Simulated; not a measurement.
YbH3:

```
Yb H
1.0
     0.00000    2.60497    2.60497
     2.60497    0.00000    2.60497
     2.60497    2.60497    0.00000
Yb H
1 3
Direct
  0.00000 0.00000 0.00000
  0.50000 0.50000 0.50000
  0.25000 0.25000 0.25000
  0.75000 0.75000 0.75000
```

The cell comes from a database or a generator and needn't be the stable form of this composition.

Base run:

```yaml
Program: an electronic-structure code
Functional: PBE
Potentials_or_basis: built-in PAW
Cutoff: 420 eV
Density_cutoff: 1680 eV
k_mesh: 9 × 9 × 9
Occupations: fermi-dirac, width 0.05 eV
Spin: collinear spin, ferromagnetic start
Starting_moments: "[1.0, 0.0, 0.0, 0.0] μB"
```

Its results: band gap on the k mesh none (metal or under the smearing width); pressure -5.4 GPa; net moment 0.17 μB per cell; site moments Yb +0.16; H +0.00 μB.

Task: The run is repeated on the same cell with these changes: hubbard terms from none to Yb f U = 1 eV; hubbard projectors from none to ortho-atomic (the default). What comes out?

Result: Band gap on the k mesh none (metal or under the smearing width); pressure -4.9 GPa; net moment 0.15 μB per cell; site moments Yb +0.14; H +0.00 μB.

Caveats: spin-orbit coupling is left out, which moves the levels of the heavy elements; without U or exact exchange the f levels are misplaced, which can close gaps and shift moments and volumes (some runs); the magnetic or orbital state may not be the lowest (some runs).

Not every run made on this cell is shown here.

Timing: of two timed runs behind this (inputs of 4 atoms), the shorter took 5.9 s of wall time and the longer 7.7 s, on 2 threads of Arm Neoverse V2. Launch command: `dft run input.yaml --threads 2 --pin off --max-ram 5632MiB --backend cpu --events-out ev --progress --plain --runs-dir out`. The hosts were shared, and the program was a development build.
